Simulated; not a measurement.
**Te: stress in a strained cell**

Aim: deform Te (equal xx and yy strain of +1 %) and compute stress, forces and field gradients with LAPW, PAW and all-electron datasets made for the crystal.

Program: an electronic-structure code. Level of theory: DFT LDA, scalar-relativistic. These are calculated values, not measurements.

**1. The starting structure**

It takes space group C2/m (No. 12, monoclinic). The conventional cell has a = 8.468 Å, b = 4.742 Å, c = 3.959 Å, α = 90.00°, β = 91.89°, γ = 90.00°. Te (site symmetry m) is surrounded by 6 Te at 2.99 to 3.25 Å. Around Te (site symmetry 2/m) lie 6 Te at 2.99 to 3.10 Å.

Cell or atoms stand a little off a more symmetric structure (R-3m at a tolerance of 0.3 Å), so results at this geometry aren't those of that ideal crystal.

Coordinates:

```
CELL_PARAMETERS angstrom
4.23410 -2.37120 0.00000
4.23410 2.37120 0.00000
-0.13045 0.00000 3.95735
ATOMIC_POSITIONS crystal
Te 0.67600 0.67600 0.67500
Te 0.32400 0.32400 0.32500
Te 0.00000 0.00000 0.00000
```

Atoms are numbered in the order of the input: Te1, Te2, Te3.

**2. The deformed structure**

Space group C2/m before, C2/m after.

**3. LAPW, all electrons**

Contents of input.yaml:

```yaml
crystal:
  lattice:
    - [4.276441, -2.394912, 0.0]
    - [4.276441, 2.394912, 0.0]
    - [-0.1317545, 0.0, 3.95735]
  atoms:
    - { symbol: Te, position: [0.676, 0.676, 0.675] }
    - { symbol: Te, position: [0.324, 0.324, 0.325] }
    - { symbol: Te, position: [0.0, 0.0, 0.0] }
kpoints:
  mp_grid: { grid: [8, 8, 8] }
  band_path:
    path:
      - [0.0, 0.0, 0.0]
      - [-0.3284937889, 0.3284937889, 0.0]
      - [-0.6715062111, -0.3284937889, 0.0]
      - [-0.5, -0.5, 0.0]
      - [0.0, 0.0, 0.0]
      - [-0.5, -0.5, 0.5]
      - [-0.6771480823, -0.3228519177, 0.5]
      - [-0.3228519177, 0.3228519177, 0.5]
      - [0.0, 0.0, 0.5]
    npoints: 5
scf:
  occupations: { method: fermi_dirac, width: 0.05 }
hamiltonian:
  xc: lda
  pseudopotentials: { kind: all_electron, lapw: { basis_error: 0.001 } }
output:
  forces: true
  stress: true
  eigenvalues: true
```

The run is started by

```
$ dft run input.yaml --threads 1 --pin off --max-ram 6144MiB --backend cpu --events-out ev --progress --plain --runs-dir out
```

Output:

```text
LAPW: plane waves up to 7.312 Å⁻¹, error target 1.0e-3 eV per atom; small_component_spin mean_spin; Te in spheres of 1.508 Å, 24 of its electrons in bands, Dirac shells []
Engine: dft
Pseudopotentials: kind: all_electron
Pseudopotential: Te, LAPW, valence charge 24, Koelling and Harmon's equation, gaussian nucleus
Functional definition: SPW92
  exchange = slater_x
  correlation = pw_c
Crystal: 3 atoms, lattice volume = 81.060 Å³
Basis set: ecut = 203.67560534708332 eV, 541 PW (Γ), exchange–correlation at level 2
Bands: 44, of which v1, the nominal top of the filled ones, is band 36 counted from 1 (35 counted from 0)
Symmetry: 4 space group operations
Space group: C2/m (ITA 12), of the structure as read, at distance tolerance 4.3e-5 Å
k-points: 150 of 512
Non-local potential: Te, projectors of the file, none
Initial density: superposition of atomic densities (chi_scale 0.1, normalization cell)
Initial wavefunctions: plane waves of lowest kinetic energy (no species holds an atomic orbital)
Functional: x = slater, c = lda
iter 1 solved again at ethr=4.34e-5 eV; its pass at ethr=1.00e-1 eV (dr2=3.12e-2 eV) is discarded
SCF iter   1: F=—  HF=-554195.074328 eV  |F-HF|=—  |Δ(HF+E_count)|=         —  Δρ=8.32e-3  dr2=3.12e-2  ethr=4.34e-5  ⟨swp⟩=3.1  Hψ=46660  notcnv=0
preconditioner: auto → Kerker (q_TF=auto, 2.675 Å⁻¹)  [metal: Δε(μ)=0.008 eV  Ē_g=11.007 eV  σ=0.050 eV  W_gap=0.04  n_scr=26 (ndim 8)  ℏωp=17.5 eV  f_vac=0.000  D(μ)=1.79/eV (n_scr^D=8)]
SCF iter   2: F=—  HF=-554195.059759 eV  |F-HF|=—  |Δ(HF+E_count)|=   1.46e-2  Δρ=5.23e-3  dr2=1.33e-2  ethr=4.34e-5  ⟨swp⟩=2.0  Hψ=19262  notcnv=0
SCF iter   3: F=—  HF=-554195.058689 eV  |F-HF|=—  |Δ(HF+E_count)|=   1.07e-3  Δρ=1.82e-3  dr2=1.89e-3  ethr=1.84e-5  ⟨swp⟩=2.0  Hψ=19267  notcnv=0
SCF iter   4: F=—  HF=-554195.058781 eV  |F-HF|=—  |Δ(HF+E_count)|=         —  Δρ=6.41e-4  dr2=2.84e-4  ethr=2.63e-6  ⟨swp⟩=2.0  Hψ=19264  notcnv=0
the basis was enlarged: its passes take 115.6 KiB over the memory plan, 1 of 1 planned eigensolver slots
iter 5 solved again at ethr=1.32e-8 eV; its pass at ethr=3.94e-7 eV (dr2=9.53e-6 eV) is discarded
SCF iter   5: F=—  HF=-554195.058750 eV  |F-HF|=—  |Δ(HF+E_count)|=   3.11e-5  Δρ=9.93e-5  dr2=9.53e-6  ethr=1.32e-8  ⟨swp⟩=2.0  Hψ=32674  notcnv=0
SCF iter   6: F=—  HF=-554195.058750 eV  |F-HF|=—  |Δ(HF+E_count)|=   6.29e-7  Δρ=3.85e-5  dr2=1.81e-6  ethr=1.32e-8  ⟨swp⟩=2.0  Hψ=19262  notcnv=0
SCF iter   7: F=—  HF=-554195.058750 eV  |F-HF|=—  |Δ(HF+E_count)|=   2.20e-7  Δρ=2.05e-5  dr2=6.45e-7  ethr=2.51e-9  ⟨swp⟩=2.0  Hψ=19262  notcnv=0
SCF iter   8: F=—  HF=-554195.058749 eV  |F-HF|=—  |Δ(HF+E_count)|=   1.62e-7  Δρ=9.33e-6  dr2=1.23e-7  ethr=8.96e-10  ⟨swp⟩=2.0  Hψ=19262  notcnv=0
SCF iter   9: F=-554195.058749 eV  HF=-554195.058749 eV  |F-HF|=6.40e-9  |Δ(HF+E_count)|=   7.80e-9  Δρ=2.85e-6  dr2=9.16e-9  ethr=1.71e-10  ⟨swp⟩=2.0  Hψ=19262  notcnv=0
SCF 1 converged in 9 iterations: F = -554195.058749 eV  dr2 = 9.16e-9
NSCF: frozen V_eff on 41 k-points
SCF converged after 9 iterations
Free energy (F): -554195.058749 eV
Harris-Foulkes:  -554195.058749 eV  (|F-HF|=6.40e-9)
Internal energy: -554195.044383 eV  (E = F + TS)
E sigma→0 (E₀):  -554195.051566 eV
Entropy (-TS):   -0.014366 eV (-4.789 meV/atom)
Fermi energy:    14.430295 eV
--- Per-component energies (eV) ---
  E_band       = -3113.478520
  E_kinetic    = 585133.645828
  E_xc         = -13912.025355
  E_electrostatic = -1125416.664857  (all electrons and nuclei)
  E_smearing   = -0.014366  (= −TS)
  E_closure    = 0.000000  (closes the sum)
  E_atoms      = -554183.933423  (free atoms, spherical and without spin; not in F)
  Σ components = -554195.058749   (vs F -554195.058749, Δ=0.00e0)
  Basis errors (estimates in eV, not in F): energy 3.2e-4 per atom: plane waves 3.0e-4 (1.6e-4 summed), levels above the bands 1.2e-72, relativity 2.6e-9, radial functions 2.5e-5, core shells 1.7e-9; eigenvalues (radial functions only) 1.5e-6; not estimated: angular momenta, meshes, grids; target (lapw.basis_error) 1.0e-3; muffin-tin radii Te 1.508 Å
--- Forces (eV/Å), atoms counted from 1 ---
  atom   1  Te    -0.34400267     0.00000000    -0.18265575
  atom   2  Te     0.34400267     0.00000000     0.18265575
  atom   3  Te     0.00000000     0.00000000     0.00000000
  max |Σ_I F_I| component: 2.78e-17 eV/Å
--- Stress (GPa, compression-positive) ---
        1.816937       0.000000       1.015817
        0.000000       2.001601       0.000000
        1.015817       0.000000       4.786343
  P = ⅓ Tr σ = 2.8683 GPa (28.683 kbar)
--- Band table (eV; the first three rows and the last of 150) ---
  k-point 0: bands = ["-144.9881", "-144.9549", "-144.9548", "-95.2564", "-95.2165", "-95.2056", "-95.2045", "-95.1939", "-95.1933", "-95.1466", "-95.1207", "-95.1204", "-22.8738", "-22.8643", "-22.8310", "-22.8233", "-22.8111", "-22.7996", "-22.7732", "-22.7502", "-22.7443", "-22.7408", "-22.7321", "-22.7310", "-22.7287", "-22.7185", "-22.7145", "-0.2150", "4.7591", "4.7983", "9.8531", "10.1116", "10.6219", "10.6411", "12.3982", "12.6970", "15.9633", "17.3264", "17.6510", "20.2426", "20.5902", "21.8845", "22.0485", "22.1644"]
  k-point 1: bands = ["-144.9881", "-144.9549", "-144.9548", "-95.2564", "-95.2165", "-95.2056", "-95.2045", "-95.1939", "-95.1933", "-95.1466", "-95.1207", "-95.1204", "-22.8731", "-22.8633", "-22.8314", "-22.8245", "-22.8111", "-22.8015", "-22.7741", "-22.7502", "-22.7437", "-22.7430", "-22.7363", "-22.7274", "-22.7257", "-22.7163", "-22.7142", "-0.0897", "4.1842", "5.2610", "9.9104", "10.2003", "10.7681", "10.7700", "11.5936", "13.4042", "15.3212", "16.6562", "16.9874", "19.4574", "20.2684", "20.5873", "22.3468", "22.8919"]
  k-point 2: bands = ["-144.9881", "-144.9549", "-144.9548", "-95.2564", "-95.2165", "-95.2056", "-95.2045", "-95.1939", "-95.1933", "-95.1466", "-95.1207", "-95.1204", "-22.8711", "-22.8607", "-22.8321", "-22.8267", "-22.8118", "-22.8065", "-22.7758", "-22.7511", "-22.7450", "-22.7422", "-22.7399", "-22.7241", "-22.7206", "-22.7135", "-22.7116", "0.2798", "3.4273", "5.6792", "10.0582", "10.4244", "11.0253", "11.1658", "11.2746", "13.4218", "14.0289", "15.3367", "15.6725", "18.6491", "19.0430", "20.3912", "24.4359", "24.5169"]
  k-point 149: bands = ["-144.9881", "-144.9549", "-144.9549", "-95.2564", "-95.2165", "-95.2056", "-95.2045", "-95.1937", "-95.1935", "-95.1466", "-95.1206", "-95.1205", "-22.8757", "-22.8667", "-22.8168", "-22.8163", "-22.7956", "-22.7955", "-22.7922", "-22.7565", "-22.7504", "-22.7442", "-22.7436", "-22.7349", "-22.7224", "-22.7132", "-22.7051", "2.4535", "2.9265", "3.2477", "7.7381", "10.5733", "10.5929", "10.6005", "10.7659", "15.8588", "16.0065", "16.5249", "16.9873", "21.3055", "21.5240", "21.6525", "21.7174", "23.1472"]
```

Run time: 82 s. Hardware: 1 thread of Arm Neoverse V2, shared host; peak memory 0.74 GiB.

In short: pressure 2.87 GPa; no gap; largest force 0.389 eV/Å.

**4. Frozen-core PAW**

Contents of input.yaml:

```yaml
crystal:
  lattice:
    - [4.276441, -2.394912, 0.0]
    - [4.276441, 2.394912, 0.0]
    - [-0.1317545, 0.0, 3.95735]
  atoms:
    - { symbol: Te, position: [0.676, 0.676, 0.675] }
    - { symbol: Te, position: [0.324, 0.324, 0.325] }
    - { symbol: Te, position: [0.0, 0.0, 0.0] }
kpoints:
  mp_grid: { grid: [8, 8, 8] }
scf:
  occupations: { method: fermi_dirac, width: 0.05 }
hamiltonian:
  xc: lda
  pseudopotentials: { kind: paw }
output:
  forces: true
  stress: true
  eigenvalues: true
  efg: { contact_densities: true }
  write_density: true
  write_potential: true
  elf: true
  volumetric_format: npy
```

The run is started by

```
$ dft run input.yaml --threads 1 --pin off --max-ram 6144MiB --backend cpu --events-out ev --progress --plain --runs-dir out
```

Output:

```text
Te: output.efg is read without spin–orbit coupling, which moves field gradients at and beside such atoms by some per cent and up to a factor of two; PAW files take it under magnetization.noncollinear and magnetization.spin_orbit
[... 1 set-up line as earlier in the session ...]
Pseudopotentials: kind: paw
Pseudopotential: Te, paw, valence charge 16, recommended cutoff 420 eV (normal)
[... 3 set-up lines as earlier in the session ...]
Crystal: 3 atoms, lattice volume = 81.060 Å³
Basis set: ecut = 420 eV, 1597 PW (Γ)
Bands: 29, of which v1, the nominal top of the filled ones, is band 24 counted from 1 (23 counted from 0)
[... 2 set-up lines as earlier in the session ...]
k-points: 150 of 512
Non-local potential: Te, projectors of the file, l = 0: 2, l = 1: 2, l = 2: 2, l = 3: 2
PAW form: soft (Blöchl's): semilocal exchange-correlation on the pseudo side does not see the compensation charge
PAW frozen core: Te, regenerated for the run's functional, and the local potential with it (the file was generated under x = pbe(κ = 0.804, μ = 0.2195149727645171), c = pbe(β = 0.06672455060314922))
PAW one-centre angular grid: Te, 590 points (default); XC on 64 Gauss nodes
Initial density: superposition of atomic densities (neutral atoms: chi_scale 0, normalization atom), corrected by the library's trained network
Initial wavefunctions: pseudopotential atomic-orbital guess
[... 1 set-up line as earlier in the session ...]
SCF iter   1: F=—  HF=-20481.329202 eV  |F-HF|=—  |Δ(HF+E_count)|=         —  Δρ=5.03e-3  dr2=8.82e-3  ethr=1.77e-3  ⟨swp⟩=7.4  Hψ=19986  notcnv=0
preconditioner: auto → Kerker (q_TF=auto, 2.500 Å⁻¹)  [metal: Δε(μ)=0.019 eV  Ē_g=9.139 eV  σ=0.050 eV  W_gap=0.09  n_scr=20 (ndim 8)  ℏωp=17.5 eV  f_vac=0.000  D(μ)=1.79/eV (n_scr^D=8)]
SCF iter   2: F=—  HF=-20481.323396 eV  |F-HF|=—  |Δ(HF+E_count)|=   5.81e-3  Δρ=3.08e-3  dr2=3.43e-3  ethr=1.84e-5  ⟨swp⟩=1.9  Hψ=6205  notcnv=0  defer=1
SCF iter   3: F=—  HF=-20481.322230 eV  |F-HF|=—  |Δ(HF+E_count)|=   1.17e-3  Δρ=8.14e-4  dr2=3.65e-4  ethr=7.14e-6  ⟨swp⟩=2.1  Hψ=6982  notcnv=0  defer=1
SCF iter   4: F=—  HF=-20481.322085 eV  |F-HF|=—  |Δ(HF+E_count)|=   1.46e-4  Δρ=6.27e-4  dr2=2.24e-4  ethr=7.60e-7  ⟨swp⟩=1.6  Hψ=6301  notcnv=0  defer=1
SCF iter   5: F=—  HF=-20481.321927 eV  |F-HF|=—  |Δ(HF+E_count)|=   1.57e-4  Δρ=3.03e-4  dr2=4.84e-5  ethr=4.67e-7  ⟨swp⟩=2.2  Hψ=7618  notcnv=0  defer=1
SCF iter   6: F=—  HF=-20481.321887 eV  |F-HF|=—  |Δ(HF+E_count)|=   4.08e-5  Δρ=9.66e-5  dr2=4.66e-6  ethr=1.01e-7  ⟨swp⟩=2.0  Hψ=7931  notcnv=0  defer=1
SCF iter   7: F=—  HF=-20481.321882 eV  |F-HF|=—  |Δ(HF+E_count)|=   4.51e-6  Δρ=1.25e-5  dr2=1.14e-7  ethr=9.71e-9  ⟨swp⟩=2.0  Hψ=7936  notcnv=0  defer=1
SCF iter   8: F=-20481.321882 eV  HF=-20481.321882 eV  |F-HF|=2.67e-9  |Δ(HF+E_count)|=   9.58e-8  Δρ=1.98e-6  dr2=4.03e-9  ethr=2.08e-10  ⟨swp⟩=10.7  Hψ=33362  notcnv=0
SCF 1 converged in 8 iterations: F = -20481.321882 eV  dr2 = 4.03e-9
SCF converged after 8 iterations
Free energy (F): -20481.321882 eV
Harris-Foulkes:  -20481.321882 eV  (|F-HF|=2.67e-9)
Internal energy: -20481.307511 eV  (E = F + TS)
E sigma→0 (E₀):  -20481.314696 eV
Entropy (-TS):   -0.014371 eV (-4.790 meV/atom)
Fermi energy:    11.904783 eV
--- Per-component energies (eV) ---
  E_band       = -652.178245
  E_kinetic    = 548.775901
  E_local      = -3048.033604  (includes V_loc(G=0)·N_el)
  E_nonlocal   = -914.781906
  E_hartree    = 2112.694027
  E_xc         = -374.161424
  E_vxc        = -317.840303  (∫ρ·V_xc dr)
  E_paw        = -13528.933030  (= ΣΔE_a)
  E_vpaw       = -1145.688528  (= ΣTr[D̂ρ^β])
  E_aug_tail   = -0.000647  (compensation charges beyond the density's cutoff)
  E_ewald      = -5278.902811
  E_core_change = 2.035984  (= ΣΔE_core)
  E_smearing   = -0.014371  (= −TS)
  E_closure    = 0.000000  (closes the sum)
  Σ components = -20481.321882   (vs F -20481.321882, Δ=0.00e0)
--- Forces (eV/Å), atoms counted from 1 ---
  atom   1  Te    -0.34403906     0.00000000    -0.18256538
  atom   2  Te     0.34403906     0.00000000     0.18256538
  atom   3  Te     0.00000000     0.00000000     0.00000000
  max |Σ_I F_I| component: 0.00e0 eV/Å
--- Stress (GPa, compression-positive) ---
        1.779029       0.000000       1.015895
        0.000000       1.965180       0.000000
        1.015895       0.000000       4.766927
  P = ⅓ Tr σ = 2.8370 GPa (28.370 kbar)
--- PAW observables at the nuclei: V_zz in 10²¹ V/m², potentials from the cell's mean, atoms counted from 1 ---
  atom   1  Te V_zz =   -28.986280   η = 0.1930   by run symmetry: allowed
            electrostatic potential = -8650.829141 V   contact ρ = 1463013.539892 e/Å³
  atom   2  Te V_zz =   -28.986280   η = 0.1930   by run symmetry: allowed
            electrostatic potential = -8650.829141 V   contact ρ = 1463013.539892 e/Å³
  atom   3  Te V_zz =   -32.688180   η = 0.6273   by run symmetry: allowed
            electrostatic potential = -8650.797492 V   contact ρ = 1463015.983197 e/Å³
--- Band table (eV; the first three rows and the last of 150) ---
  k-point 0: bands = ["-25.4252", "-25.4154", "-25.3819", "-25.3731", "-25.3629", "-25.3508", "-25.3199", "-25.2938", "-25.2815", "-25.2809", "-25.2741", "-25.2720", "-25.2713", "-25.2581", "-25.2532", "-2.7401", "2.2323", "2.2716", "7.3269", "7.5857", "8.0966", "8.1159", "9.8750", "10.1741", "13.4392", "14.7969", "15.1209", "17.7176", "18.0653"]
  k-point 1: bands = ["-25.4245", "-25.4146", "-25.3822", "-25.3742", "-25.3628", "-25.3525", "-25.3205", "-25.2936", "-25.2836", "-25.2809", "-25.2778", "-25.2688", "-25.2677", "-25.2565", "-25.2529", "-2.6149", "1.6576", "2.7342", "7.3842", "7.6744", "8.2428", "8.2448", "9.0705", "10.8811", "12.7973", "14.1278", "14.4585", "16.9331", "17.7433"]
  k-point 2: bands = ["-25.4228", "-25.4123", "-25.3828", "-25.3764", "-25.3635", "-25.3568", "-25.3218", "-25.2934", "-25.2869", "-25.2815", "-25.2794", "-25.2639", "-25.2638", "-25.2529", "-25.2521", "-2.2455", "0.9009", "3.1522", "7.5320", "7.8984", "8.5020", "8.6404", "8.7494", "10.8987", "11.5053", "12.8095", "13.1450", "16.1243", "16.5182"]
  k-point 149: bands = ["-25.4272", "-25.4193", "-25.3687", "-25.3674", "-25.3465", "-25.3453", "-25.3383", "-25.2955", "-25.2932", "-25.2845", "-25.2845", "-25.2783", "-25.2611", "-25.2519", "-25.2447", "-0.0725", "0.4002", "0.7214", "5.2135", "8.0479", "8.0693", "8.0745", "8.2419", "13.3323", "13.4796", "13.9967", "14.4589", "18.7800", "19.0000"]
```

Run time: 23 s. Hardware: 1 thread of Arm Neoverse V2, shared host; peak memory 0.54 GiB.

In short: pressure 2.84 GPa; no gap; largest force 0.389 eV/Å; Vzz Te1 -28.99 (η = 0.19), Te3 -32.7 (η = 0.63) (10²¹ V/m²).

The fields are shown in the conventional cell of this run's space group, carried over from its grid by interpolation.

Density in a lattice plane of the grid's cell (edges 8.55 and 3.96 Å, at 0.000 of the third edge), which holds Te.

Ten even steps from ' ' (0.06 e/Å³) to '@' (17.50 e/Å³):
```
++::                                          --
                              ..--::            
                              ==@@##..          
                              --**++..          
                ..              ..              
            ..++**--                            
            ..##@@==                            
              ::--..                            
++--                                          ::
@@**..                                      ..**
```
Columns run along the first of these edges and rows up along the second, over one cell in 24 and 10 even steps from the bottom left corner. Atoms in the plane (fractional): Te at (0.68, 0.68), Te at (0.32, 0.33), Te at (0.00, 0.00).

ELF in the same plane.

Ten even steps from '0' (0.01) to '9' (0.66):
```
026742233210168888887762
788720011101377512687787
998311367742576100477589
542115899995587200576334
110147765788588756774101
543367500278559999851124
998577400167524776311389
778778621577310111002788
026778888886101233224762
505755899962026999855750
```
Columns run along the first of these edges and rows up along the second, over one cell in 24 and 10 even steps from the bottom left corner. Atoms in the plane (fractional): Te at (0.68, 0.68), Te at (0.32, 0.33), Te at (0.00, 0.00).

Both are smooth fields of the valence electrons: close to the nuclei they are not physical.

Maxima of ELF outside the ion cores: 0.66 beside Te, off the lines to its neighbours, 1.3 Å from Te.

(Part 1 of 2 ends here.)
